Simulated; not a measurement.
# Na3AgRu: from a guess to a relaxed structure, part 3 of 3

The task: take a trial cell of Na3AgRu to zero force and stress.

DFT PBE, scalar-relativistic, plane waves, PAW. The steps go on from the part before.

**4. Spin check on a coarse mesh**

input.yaml

```yaml
crystal:
  lattice:
    - [3.8632252208, 0.0, 0.0]
    - [0.0, 3.8632252208, 0.0]
    - [0.0, 0.0, 8.3935667423]
  atoms:
    - { symbol: Na, position: [0.5, 0.0, 0.0247087446] }
    - { symbol: Na, position: [0.0, 0.5, 0.0247087446] }
    - { symbol: Na, position: [0.0, 0.0, 0.4330585567] }
    - { symbol: Ag, position: [0.5, 0.5, 0.6983252816] }
    - { symbol: Ru, position: [0.0, 0.0, 0.7631996226], spin: 1.0 }
basis:
  ecutwfc: 420
kpoints:
  mp_grid: { grid: [4, 4, 2] }
hamiltonian:
  xc: pbe
scf:
  occupations: { method: gaussian, width: 0.1 }
  lower_state_search: "off"
output:
  forces: true
  stress: true
  eigenvalues: true
  populations: true
magnetization:
  spin_polarized: true
```

On the command line:

```
$ dft run input.yaml --threads 1 --pin off --max-ram 2560MiB --backend cpu --events-out ev --progress --plain --runs-dir out
```

Standard output (excerpt; [...] marks lines left out):

```text
[...]
SCF converged after 28 iterations
Magnetization: -0.0000 μB (31.0000 up, 31.0000 down)
Absolute magnetization: 0.0000 μB (∫|ρ↑−ρ↓|, with the PAW one-centre terms)
Spin contamination: 0.0000 ħ² per cell (⟨S²⟩ above its minimum at these occupations)
[...]
       -0.000000      -0.105224      -0.000000
        0.000000      -0.000000       0.270654
  P = ⅓ Tr σ = 0.0201 GPa (0.201 kbar)
--- Band table (eV; the first three rows and the last of 24) ---
[...]
--- Löwdin populations: 5 sites ---
  site symbol       q [e]    m [muB]
     0     Na      8.7108     0.0000
     1     Na      8.7108     0.0000
     2     Na      8.6813    -0.0000
     3     Ag     18.8539     0.0000
     4     Ru     16.7145     0.0000
  spilling = 0.005299 (of n_electrons = 62.000000)
```

Wall time 19 s (1 thread of AMD EPYC 7B13 (Zen 3), shared host); peak memory 0.46 GiB.

Per atom:

```tsv
atom	Löwdin electrons
Na1	8.71
Na2	8.71
Na3	8.68
Ag4	18.85
Ru5	16.71
```

The Löwdin counts miss 0.33 of the 62 electrons, which the atomic orbitals do not span, so they are no charges.

The same cell is solved with trial moments on Ru. The largest site moment that stays is 0.00 μB and the cell's total 0.00 μB. The workflow keeps spin only above 0.25 μB on a site, so the next run goes without spin.

**5. Full relaxation**

The end of the coarse run is made exact in the group found at a tolerance of 0.06 Å and reduced to its primitive cell.

input.yaml

```yaml
crystal:
  lattice:
    - [3.8632252208, 0.0, 0.0]
    - [0.0, 3.8632252208, 0.0]
    - [0.0, 0.0, 8.3935667423]
  atoms:
    - { symbol: Na, position: [0.5, 0.0, 0.0247087446] }
    - { symbol: Na, position: [0.0, 0.5, 0.0247087446] }
    - { symbol: Na, position: [0.0, 0.0, 0.4330585567] }
    - { symbol: Ag, position: [0.5, 0.5, 0.6983252816] }
    - { symbol: Ru, position: [0.0, 0.0, 0.7631996226] }
basis:
  ecutwfc: 420
kpoints:
  mp_grid: { grid: [10, 10, 6] }
hamiltonian:
  xc: pbe
scf:
  occupations: { method: gaussian, width: 0.1 }
output:
  forces: true
  stress: true
  eigenvalues: true
relax:
  adjacent_minimum: "off"
  f_tol: 0.01
  max_steps: 80
  cell: { stress_tol: 0.05 }
```

On the command line:

```
$ dft run input.yaml --threads 1 --pin off --max-ram 2560MiB --backend cpu --events-out ev --progress --plain --runs-dir out
```

Standard output:

```text
Warning: RAYON_NUM_THREADS=1 ignored (pool sized by the plan → 1); use --threads N
Engine: dft, x86_64-unknown-linux-gnu
Pseudopotentials: kind: paw
Pseudopotential: Na, paw, valence charge 9, recommended cutoff 420 eV (normal), Na.paw
Pseudopotential: Ag, paw, valence charge 19, recommended cutoff 420 eV (normal), Ag.paw
Pseudopotential: Ru, paw, valence charge 16, recommended cutoff 420 eV (normal), Ru.paw
Functional definition: PBE
  parameter kappa = 0.804
  parameter beta = 0.06672455060314922
  exchange = pbe_x(kappa = kappa, mu = beta*pi^2/3)
  correlation = pbe_c(beta = beta)
Crystal: 5 atoms, lattice volume = 125.270 Å³
Basis set: ecut = 420 eV, 2461 PW (Γ), exchange–correlation on 54×54×120 points (8 copies of the dense FFT grid, shifted against one another)
Bands: 38, of which v1, the nominal top of the filled ones, is band 31 counted from 1 (30 counted from 0)
Symmetry: 8 space group operations
Space group: P4mm (ITA 99), of the structure as read, at distance tolerance 5.0e-5 Å
k-points: 84 of 600 (time reversal used)
Non-local potential: Na, projectors of the file, l = 0: 3, l = 1: 2, l = 2: 1
Non-local potential: Ag, projectors of the file, l = 0: 3, l = 1: 2, l = 2: 2, l = 3: 1
Non-local potential: Ru, projectors of the file, l = 0: 3, l = 1: 2, l = 2: 2, l = 3: 1
PAW form: soft (Blöchl's): semilocal exchange-correlation on the pseudo side does not see the compensation charge
PAW one-centre angular grid: Na, 110 points (default); XC on 64 Gauss nodes
PAW one-centre angular grid: Ag, 590 points (default); XC on 64 Gauss nodes
PAW one-centre angular grid: Ru, 590 points (default); XC on 64 Gauss nodes
Initial density: superposition of atomic densities (neutral atoms: chi_scale 0, normalization atom), corrected by the library's trained network
Initial wavefunctions: pseudopotential atomic-orbital guess
Functional: x = pbe(κ = 0.804, μ = 0.2195149727645171), c = pbe(β = 0.06672455060314922)
SCF iter   1: F=—  HF=-17924.930853 eV  |F-HF|=—  |Δ(HF+E_count)|=         —  Δρ=6.65e-3  dr2=4.33e-2  ethr=1.77e-3  ⟨swp⟩=5.7  Hψ=10752  notcnv=0  defer=5
preconditioner: auto → LDOS  [metal: Δε(μ)=0.011 eV  Ē_g=5.447 eV  σ=0.100 eV  W_gap=0.06  n_scr=38 (ndim 8)  ℏωp=15.6 eV  f_vac=0.149  D(μ)=6.01/eV (n_scr^D=54)  β→1.0]
SCF iter   2: F=—  HF=-17924.928962 eV  |F-HF|=—  |Δ(HF+E_count)|=   1.89e-3  Δρ=3.16e-3  dr2=1.20e-2  ethr=6.99e-5  ⟨swp⟩=2.0  Hψ=4774  notcnv=0  defer=7
SCF iter   3: F=—  HF=-17924.927515 eV  |F-HF|=—  |Δ(HF+E_count)|=   1.45e-3  Δρ=1.67e-3  dr2=2.73e-3  ethr=1.94e-5  ⟨swp⟩=2.0  Hψ=4805  notcnv=0  defer=7
SCF iter   4: F=—  HF=-17924.926953 eV  |F-HF|=—  |Δ(HF+E_count)|=   5.63e-4  Δρ=3.36e-4  dr2=2.49e-4  ethr=4.40e-6  ⟨swp⟩=2.1  Hψ=5274  notcnv=0  defer=7
SCF iter   5: F=—  HF=-17924.926907 eV  |F-HF|=—  |Δ(HF+E_count)|=   4.58e-5  Δρ=1.45e-4  dr2=2.37e-5  ethr=4.02e-7  ⟨swp⟩=2.0  Hψ=3883  notcnv=0  defer=7
SCF iter   6: F=—  HF=-17924.926987 eV  |F-HF|=—  |Δ(HF+E_count)|=   8.01e-5  Δρ=2.23e-5  dr2=1.11e-6  ethr=3.82e-8  ⟨swp⟩=2.0  Hψ=3986  notcnv=0  defer=7
SCF iter   7: F=-17924.926987 eV  HF=-17924.926987 eV  |F-HF|=8.21e-9  |Δ(HF+E_count)|=   1.20e-7  Δρ=6.94e-6  dr2=7.26e-8  ethr=1.61e-10  ⟨swp⟩=7.3  Hψ=15292  notcnv=0
SCF 1 converged in 7 iterations: F = -17924.926987 eV  dr2 = 7.26e-8
relax step   1: F+E_penalty+E_count = -17924.92698705 eV  Δ(F+E_penalty+E_count) = +0.000e0 eV  max|allowed force component| = 5.673e-2 eV/Å  Δτ_max = 0.0000 Å  P = +0.193 GPa  Ω = 125.270 Å³  (7 SCF iters, dr2 threshold 1.00e-7 eV, accepted)
Crystal: 5 atoms, lattice volume = 126.167 Å³
Basis set: ecut = 420 eV, 2493 PW (Γ), exchange–correlation on 54×54×120 points (8 copies of the dense FFT grid, shifted against one another)
Initial density: handed on by an earlier stage of this run
Initial wavefunctions: those handed on with the density
iter 1 solved again at ethr=2.03e-4 eV; its pass at ethr=3.10e-3 eV (dr2=1.26e-1 eV) is discarded
SCF iter   1: F=—  HF=-17924.938451 eV  |F-HF|=—  |Δ(HF+E_count)|=         —  Δρ=4.66e-3  dr2=1.26e-1  ethr=2.03e-4  ⟨swp⟩=1.1  Hψ=11164  notcnv=0
preconditioner: auto → LDOS  [metal: Δε(μ)=0.014 eV  Ē_g=5.469 eV  σ=0.100 eV  W_gap=0.08  n_scr=38 (ndim 8)  ℏωp=15.5 eV  f_vac=0.156  D(μ)=5.46/eV (n_scr^D=54)  β→1.0]
SCF iter   2: F=—  HF=-17924.928783 eV  |F-HF|=—  |Δ(HF+E_count)|=   9.67e-3  Δρ=1.26e-3  dr2=2.51e-3  ethr=2.03e-4  ⟨swp⟩=1.0  Hψ=3195  notcnv=0
SCF iter   3: F=—  HF=-17924.928980 eV  |F-HF|=—  |Δ(HF+E_count)|=   1.97e-4  Δρ=9.50e-4  dr2=1.76e-3  ethr=4.05e-6  ⟨swp⟩=2.0  Hψ=5131  notcnv=0
SCF iter   4: F=—  HF=-17924.928698 eV  |F-HF|=—  |Δ(HF+E_count)|=   2.82e-4  Δρ=2.15e-4  dr2=1.72e-4  ethr=2.85e-6  ⟨swp⟩=2.0  Hψ=3874  notcnv=0
SCF iter   5: F=—  HF=-17924.928730 eV  |F-HF|=—  |Δ(HF+E_count)|=   3.25e-5  Δρ=6.94e-5  dr2=5.61e-6  ethr=2.78e-7  ⟨swp⟩=1.1  Hψ=3198  notcnv=0
SCF iter   6: F=—  HF=-17924.928730 eV  |F-HF|=—  |Δ(HF+E_count)|=   8.52e-8  Δρ=2.02e-5  dr2=6.49e-7  ethr=9.05e-9  ⟨swp⟩=2.1  Hψ=5395  notcnv=0
SCF iter   7: F=-17924.928730 eV  HF=-17924.928730 eV  |F-HF|=6.53e-9  |Δ(HF+E_count)|=   1.23e-7  Δρ=7.28e-6  dr2=5.46e-8  ethr=4.87e-10  ⟨swp⟩=5.2  Hψ=11092  notcnv=0
SCF 2 converged in 7 iterations: F = -17924.928730 eV  dr2 = 5.46e-8
relax step   2: F+E_penalty+E_count = -17924.92873034 eV  Δ(F+E_penalty+E_count) = -1.743e-3 eV  max|allowed force component| = 5.041e-2 eV/Å  Δτ_max = 0.0190 Å  P = +0.143 GPa  Ω = 126.167 Å³  energy of the carried Pulay correction = -1.009e-4 eV  (7 SCF iters, dr2 threshold 3.02e-7 eV, accepted)
Crystal: 5 atoms, lattice volume = 126.510 Å³
Basis set: ecut = 420 eV, 2491 PW (Γ), exchange–correlation on 54×54×120 points (8 copies of the dense FFT grid, shifted against one another)
iter 1 solved again at ethr=2.11e-6 eV; its pass at ethr=3.10e-3 eV (dr2=1.31e-3 eV) is discarded
SCF iter   1: F=—  HF=-17924.929929 eV  |F-HF|=—  |Δ(HF+E_count)|=         —  Δρ=9.35e-4  dr2=1.26e-3  ethr=2.11e-6  ⟨swp⟩=2.1  Hψ=13507  notcnv=0
preconditioner: auto → LDOS  [metal: Δε(μ)=0.003 eV  Ē_g=5.381 eV  σ=0.100 eV  W_gap=0.02  n_scr=38 (ndim 8)  ℏωp=15.5 eV  f_vac=0.155  D(μ)=5.94/eV (n_scr^D=54)  β→1.0]
SCF iter   2: F=—  HF=-17924.929765 eV  |F-HF|=—  |Δ(HF+E_count)|=   1.64e-4  Δρ=6.07e-4  dr2=5.88e-4  ethr=2.03e-6  ⟨swp⟩=2.0  Hψ=5634  notcnv=0
SCF iter   3: F=—  HF=-17924.929567 eV  |F-HF|=—  |Δ(HF+E_count)|=   1.98e-4  Δρ=9.81e-5  dr2=1.50e-5  ethr=9.48e-7  ⟨swp⟩=2.0  Hψ=5466  notcnv=0
SCF iter   4: F=—  HF=-17924.929642 eV  |F-HF|=—  |Δ(HF+E_count)|=   7.52e-5  Δρ=3.12e-5  dr2=1.52e-6  ethr=2.41e-8  ⟨swp⟩=2.0  Hψ=5601  notcnv=0
SCF iter   5: F=—  HF=-17924.929642 eV  |F-HF|=—  |Δ(HF+E_count)|=   5.90e-9  Δρ=1.80e-5  dr2=3.38e-7  ethr=2.45e-9  ⟨swp⟩=2.0  Hψ=5712  notcnv=0
SCF iter   6: F=-17924.929642 eV  HF=-17924.929642 eV  |F-HF|=3.89e-9  |Δ(HF+E_count)|=   4.82e-8  Δρ=5.05e-6  dr2=2.02e-8  ethr=2.56e-10  ⟨swp⟩=4.0  Hψ=10996  notcnv=0
SCF 3 converged in 6 iterations: F = -17924.929642 eV  dr2 = 2.02e-8
relax step   3: F+E_penalty+E_count = -17924.92964228 eV  Δ(F+E_penalty+E_count) = -9.119e-4 eV  max|allowed force component| = 1.388e-2 eV/Å  Δτ_max = 0.0137 Å  P = +0.017 GPa  Ω = 126.510 Å³  energy of the carried Pulay correction = -1.393e-4 eV  (6 SCF iters, dr2 threshold 1.59e-7 eV, accepted)
Crystal: 5 atoms, lattice volume = 126.618 Å³
iter 1 solved again at ethr=4.02e-7 eV; its pass at ethr=3.10e-3 eV (dr2=2.49e-4 eV) is discarded
SCF iter   1: F=—  HF=-17924.929644 eV  |F-HF|=—  |Δ(HF+E_count)|=         —  Δρ=3.17e-4  dr2=2.52e-4  ethr=4.02e-7  ⟨swp⟩=3.0  Hψ=12645  notcnv=0
preconditioner: auto → LDOS  [metal: Δε(μ)=0.002 eV  Ē_g=5.382 eV  σ=0.100 eV  W_gap=0.01  n_scr=38 (ndim 8)  ℏωp=15.5 eV  f_vac=0.156  D(μ)=5.91/eV (n_scr^D=54)  β→1.0]
SCF iter   2: F=—  HF=-17924.929630 eV  |F-HF|=—  |Δ(HF+E_count)|=   1.42e-5  Δρ=2.10e-4  dr2=6.73e-5  ethr=4.02e-7  ⟨swp⟩=2.0  Hψ=5470  notcnv=0
SCF iter   3: F=—  HF=-17924.929674 eV  |F-HF|=—  |Δ(HF+E_count)|=   4.45e-5  Δρ=4.56e-5  dr2=4.45e-6  ethr=1.09e-7  ⟨swp⟩=2.0  Hψ=5632  notcnv=0
SCF iter   4: F=—  HF=-17924.929664 eV  |F-HF|=—  |Δ(HF+E_count)|=   1.01e-5  Δρ=1.47e-5  dr2=5.33e-7  ethr=7.18e-9  ⟨swp⟩=2.0  Hψ=4962  notcnv=0
SCF iter   5: F=—  HF=-17924.929664 eV  |F-HF|=—  |Δ(HF+E_count)|=   1.69e-8  Δρ=5.30e-6  dr2=6.22e-8  ethr=8.60e-10  ⟨swp⟩=2.0  Hψ=3544  notcnv=0
SCF iter   6: F=-17924.929664 eV  HF=-17924.929664 eV  |F-HF|=1.56e-9  |Δ(HF+E_count)|=   9.65e-9  Δρ=1.92e-6  dr2=3.76e-9  ethr=1.94e-11  ⟨swp⟩=4.0  Hψ=11200  notcnv=0
SCF 4 converged in 6 iterations: F = -17924.929664 eV  dr2 = 3.76e-9
relax step   4: F+E_penalty+E_count = -17924.92966423 eV  Δ(F+E_penalty+E_count) = -2.195e-5 eV  max|allowed force component| = 4.681e-3 eV/Å  Δτ_max = 0.0044 Å  P = +0.000 GPa  Ω = 126.618 Å³  energy of the carried Pulay correction = -1.515e-4 eV  (6 SCF iters, dr2 threshold 1.20e-8 eV, accepted)
Initial wavefunctions: pseudopotential atomic-orbital guess (no wavefunctions were taken with the density)
iter 1 solved again at ethr=1.28e-7 eV; its pass at ethr=3.10e-3 eV (dr2=7.95e-5 eV) is discarded
SCF iter   1: F=—  HF=-17924.929484 eV  |F-HF|=—  |Δ(HF+E_count)|=         —  Δρ=1.21e-4  dr2=5.84e-7  ethr=1.28e-7  ⟨swp⟩=3.0  Hψ=19264  notcnv=0
preconditioner: auto → LDOS  [metal: Δε(μ)=0.000 eV  Ē_g=5.376 eV  σ=0.100 eV  W_gap=0.00  n_scr=38 (ndim 8)  ℏωp=15.5 eV  f_vac=0.156  D(μ)=5.93/eV (n_scr^D=54)  β→1.0]
SCF iter   2: F=—  HF=-17924.929812 eV  |F-HF|=—  |Δ(HF+E_count)|=   3.28e-4  Δρ=1.27e-5  dr2=1.71e-7  ethr=9.42e-10  ⟨swp⟩=2.0  Hψ=5600  notcnv=0
SCF iter   3: F=—  HF=-17924.929812 eV  |F-HF|=—  |Δ(HF+E_count)|=   9.05e-8  Δρ=9.81e-6  dr2=5.99e-8  ethr=2.77e-10  ⟨swp⟩=2.0  Hψ=5683  notcnv=0
SCF iter   4: F=—  HF=-17924.929812 eV  |F-HF|=—  |Δ(HF+E_count)|=   4.23e-8  Δρ=1.30e-6  dr2=3.65e-9  ethr=9.66e-11  ⟨swp⟩=2.7  Hψ=5507  notcnv=0
SCF iter   5: F=—  HF=-17924.929812 eV  |F-HF|=—  |Δ(HF+E_count)|=   1.71e-8  Δρ=6.59e-7  dr2=5.69e-10  ethr=5.89e-12  ⟨swp⟩=2.0  Hψ=3760  notcnv=0
SCF iter   6: F=-17924.929812 eV  HF=-17924.929812 eV  |F-HF|=0.00e0  |Δ(HF+E_count)|=  3.42e-10  Δρ=1.13e-7  dr2=3.42e-11  ethr=1.00e-12  ⟨swp⟩=3.0  Hψ=13571  notcnv=0
SCF 5 converged in 6 iterations: F = -17924.929812 eV  dr2 = 3.42e-11
relax step   5: F+E_penalty+E_count = -17924.92981166 eV  Δ(F+E_penalty+E_count) = -1.474e-4 eV  max|allowed force component| = 4.694e-3 eV/Å  Δτ_max = 0.0000 Å  P = -0.001 GPa  Ω = 126.618 Å³  stress off target by 1.39e-2 GPa  SCF on the basis re-selected at this cell (its energy is not comparable with the rows above)  (6 SCF iters)
basis re-selected at this cell: Δ(F+E_penalty+E_count) = -1.474e-4 eV, ΔP = -0.002 GPa vs the last step (what re-selecting the basis moved, of the pressure what is left beyond the Pulay correction that the steps carried, after the strain that the cell walked since its last selection, with what the two solves' SCF thresholds leave and, on support functions, any second-order correction that the steps lacked; it is no measure of the basis error at this ecutwfc). This SCF's stress stands 1.39e-2 GPa from its target on what of the cell is left free (relax.cell.stress_tol is 5.00e-2 GPa) and its largest allowed force component is 4.69e-3 eV/Å (relax.f_tol is 1.00e-2 eV/Å): within both
SCF converged after 6 iterations
Free energy (F): -17924.929812 eV
Harris-Foulkes:  -17924.929812 eV  (|F-HF|=0.00e0)
Internal energy: -17924.900178 eV  (E = F + TS)
E sigma→0 (E₀):  -17924.914995 eV
Entropy (-TS):   -0.029633 eV (-5.927 meV/atom)
Fermi energy:    6.111140 eV
--- Per-component energies (eV) ---
  E_band       = -1331.790721
  E_kinetic    = 1404.653184
  E_local      = -12021.442234  (includes V_loc(G=0)·N_el)
  E_nonlocal   = 773.362615
  E_hartree    = 4943.113175
  E_xc         = -489.157308
  E_vxc        = -619.914652  (∫ρ·V_xc dr)
  E_paw        = -8153.461821  (= ΣΔE_a)
  E_vpaw       = -754.676329  (= ΣTr[D̂ρ^β])
  E_aug_tail   = 0.000047  (compensation charges beyond the density's cutoff)
  E_ewald      = -4381.967836
  E_smearing   = -0.029633  (= −TS)
  E_closure    = -0.000000  (closes the sum)
  Σ components = -17924.929812   (vs F -17924.929812, Δ=0.00e0)
--- Forces (eV/Å), atoms counted from 1 ---
  atom   1  Na     0.00000000     0.00000000     0.00063772
  atom   2  Na    -0.00000000    -0.00000000     0.00063772
  atom   3  Na    -0.00000000    -0.00000000     0.00469408
  atom   4  Ag    -0.00000000    -0.00000000    -0.00179106
  atom   5  Ru     0.00000000     0.00000000    -0.00417966
  max |Σ_I F_I| component: 1.20e-6 eV/Å
--- Stress (GPa, compression-positive) ---
        0.005057       0.000000       0.000000
        0.000000       0.005057      -0.000000
        0.000000      -0.000000      -0.013921
  P = ⅓ Tr σ = -0.0013 GPa (-0.013 kbar)
--- Band table (eV; the first three rows and the last of 84) ---
  k-point 0: bands = ["-85.2510", "-65.0899", "-48.7236", "-48.7236", "-48.6934", "-46.5642", "-46.5030", "-46.4461", "-35.1928", "-35.1928", "-34.9953", "-18.6291", "-18.6291", "-18.4467", "-18.3654", "-18.3634", "-18.3617", "-18.3617", "-18.3596", "-18.3596", "1.2975", "1.7123", "1.8367", "2.2490", "2.4839", "2.4839", "4.1262", "4.8434", "5.7365", "5.9563", "5.9563", "5.9776", "7.0030", "10.8801", "11.4440", "11.4440", "11.5057", "12.2635"]
  k-point 1: bands = ["-85.2510", "-65.0899", "-48.7236", "-48.7236", "-48.6934", "-46.5642", "-46.5030", "-46.4461", "-35.1928", "-35.1928", "-34.9953", "-18.6291", "-18.6291", "-18.4466", "-18.3654", "-18.3635", "-18.3618", "-18.3618", "-18.3596", "-18.3596", "1.3106", "1.7123", "1.8367", "2.2682", "2.4839", "2.4839", "3.8679", "4.9934", "5.9562", "5.9562", "5.9709", "5.9776", "7.0030", "10.1057", "11.4678", "11.4678", "11.5175", "13.1029"]
  k-point 2: bands = ["-85.2510", "-65.0899", "-48.7236", "-48.7236", "-48.6934", "-46.5642", "-46.5030", "-46.4461", "-35.1928", "-35.1928", "-34.9953", "-18.6291", "-18.6291", "-18.4465", "-18.3654", "-18.3637", "-18.3618", "-18.3618", "-18.3596", "-18.3596", "1.3375", "1.7124", "1.8367", "2.3167", "2.4838", "2.4838", "3.5210", "5.0983", "5.9561", "5.9561", "5.9776", "6.5728", "7.0030", "9.0608", "11.4923", "11.5202", "11.5202", "13.1946"]
  k-point 83: bands = ["-85.2509", "-65.0894", "-48.7252", "-48.7252", "-48.6933", "-46.5329", "-46.5329", "-46.4454", "-35.2001", "-35.2001", "-34.9943", "-18.7054", "-18.6553", "-18.4033", "-18.4033", "-18.3720", "-18.3720", "-18.3616", "-18.3603", "-18.3075", "1.8030", "2.2105", "2.2105", "2.4105", "2.8108", "3.7833", "5.4827", "5.5650", "5.5650", "6.4399", "7.2006", "7.2006", "7.8030", "7.8966", "8.9313", "8.9313", "9.5940", "9.5965"]
--- Relaxed structure (4 steps of the walk, 4 accepted, 1 SCFs on fresh bases) ---
  F+E_penalty+E_count = -17924.92981166 eV   max|allowed force component| = 4.694e-3 eV/Å   (the final SCF, on the basis selected at the relaxed cell)
  cell:  # Å, volume = 126.6183 Å³
    - [3.8909248176181075, 1.1965629936733329e-34, -3.7735246479568084e-19]
    - [1.0106891305784463e-34, 3.8909248176181075, 1.4126413595211386e-33]
    - [-8.19867576340285e-19, 3.0692229565685818e-33, 8.363554422881535]
  atoms:
    - { symbol: Na, position: [0.5000000000000001, -9.970580715914939e-36, 0.022929273339224905] }
    - { symbol: Na, position: [-7.511657492987138e-19, 0.5000000000000001, 0.0229292733392249] }
    - { symbol: Na, position: [-2.2830881243772294e-19, -9.970580715914864e-36, 0.43251770540227524] }
    - { symbol: Ag, position: [0.5000000000000001, 0.5000000000000001, 0.7017342969066512] }
    - { symbol: Ru, position: [2.9159738090307724e-19, 1.3958813002280912e-34, 0.7638904011126234] }
```

Wall time 2 min (1 thread of AMD EPYC 7B13 (Zen 3), shared host); peak memory 0.61 GiB.

Relaxation path:

| step | E - E(step 1) (eV/cell) | largest force component (eV/Å) | pressure (GPa) | volume (Å³) |
| --- | --- | --- | --- | --- |
| 1 | 0.0000 | 0.0567 | 0.19 | 125.27 |
| 2 | -0.0017 | 0.0504 | 0.14 | 126.17 |
| 3 | -0.0027 | 0.0139 | 0.02 | 126.51 |
| 4 | -0.0027 | 0.0047 | 0.00 | 126.62 |
| 5 | -0.0028 | 0.0047 | 0.00 | 126.62 |

Step 1 is the start. Step 5 repeats the geometry before it on a plane-wave basis chosen anew for that cell, so its energy need not be comparable with the rows above.

|  | before | after | change |
| --- | --- | --- | --- |
| a (Å) | 3.863 | 3.891 | +0.7 % |
| b (Å) | 3.863 | 3.891 | +0.7 % |
| c (Å) | 8.394 | 8.364 | -0.4 % |
| volume (Å³/atom) | 25.05 | 25.32 | +1.1 % |
| shortest distance (Å) | 2.732 | 2.751 | +0.7 % |
| space group (0.01 Å) | P4mm | P4mm | same |

The run keeps the 8 symmetry operations of the start, so it could not have lowered the symmetry.

**6. Changed: ecutrho_ratio 6**

input.yaml

```yaml
crystal:
  lattice:
    - [3.8909248176, 0.0, 0.0]
    - [0.0, 3.8909248176, 0.0]
    - [0.0, 0.0, 8.3635544229]
  atoms:
    - { symbol: Na, position: [0.5, 0.0, 0.0229292733] }
    - { symbol: Na, position: [0.0, 0.5, 0.0229292733] }
    - { symbol: Na, position: [0.0, 0.0, 0.4325177054] }
    - { symbol: Ag, position: [0.5, 0.5, 0.7017342969] }
    - { symbol: Ru, position: [0.0, 0.0, 0.7638904011] }
basis:
  ecutwfc: 420
  ecutrho_ratio: 6
kpoints:
  mp_grid: { grid: [10, 10, 6] }
hamiltonian:
  xc: pbe
scf:
  occupations: { method: gaussian, width: 0.1 }
output:
  forces: true
  eigenvalues: true
  stress: true
```

On the command line:

```
$ dft run input.yaml --threads 1 --pin off --max-ram 2560MiB --backend cpu --events-out ev --progress --plain --runs-dir out
```

Standard output (excerpt; [...] marks lines left out):

```text
Warning: RAYON_NUM_THREADS=1 ignored (pool sized by the plan → 1); use --threads N
[...]
Pseudopotentials: kind: paw
Pseudopotential: Na, paw, valence charge 9, recommended cutoff 420 eV (normal), Na.paw
Pseudopotential: Ag, paw, valence charge 19, recommended cutoff 420 eV (normal), Ag.paw
Pseudopotential: Ru, paw, valence charge 16, recommended cutoff 420 eV (normal), Ru.paw
Functional definition: PBE
[...]
Crystal: 5 atoms, lattice volume = 126.618 Å³
[...]
  atom   2  Na    -0.00000000     0.00000000     0.00061246
  atom   3  Na    -0.00000000    -0.00000000     0.00464399
  atom   4  Ag    -0.00000000    -0.00000000    -0.00209127
  atom   5  Ru     0.00000000     0.00000000    -0.00432829
[...]
--- Stress (GPa, compression-positive) ---
        0.004939      -0.000000       0.000000
       -0.000000       0.004939       0.000000
        0.000000       0.000000      -0.013962
  P = ⅓ Tr σ = -0.0014 GPa (-0.014 kbar)
--- Band table (eV; the first three rows and the last of 84) ---
[...]
```

Wall time 22 s (1 thread of AMD EPYC 7B13 (Zen 3), shared host); peak memory 0.64 GiB.

```tsv
run	ending	energy change	pressure (GPa)	gap (eV)	force (eV/Å)	cycles	time
step 5	converged	0	0.0	0.00	0.00	-	2 min
variant	converged	0.0 meV/atom	0.0	0.00	0.00	7	22 s
```

Changing the numerical grids leaves the energy as it was (0.0 meV/atom).

**7. Results**

This closing draws on all 3 parts. Changes of volume or cell count from the first structure of part 1.

```
                              quantity                                                                      value
symmetry at the end (tolerance 0.05 Å)                                                  space group P4mm (No. 99)
                     conventional cell  a = 3.891 Å, b = 3.891 Å, c = 8.364 Å, α = 90.00°, β = 90.00°, γ = 90.00°
                                volume                                                              25.32 Å³/atom
              energy over the elements                                                              +0.71 eV/atom
                       gap on the mesh                                                               none (metal)
```

In words: The space group P4mm (No. 99) is kept, and the volume per atom grows by 44.6 % from the first guess. With a positive formation energy it can't be a ground state. No finished test with a distortion of lower symmetry is shown, so the end may be a saddle point. Other magnetic orders were not searched.
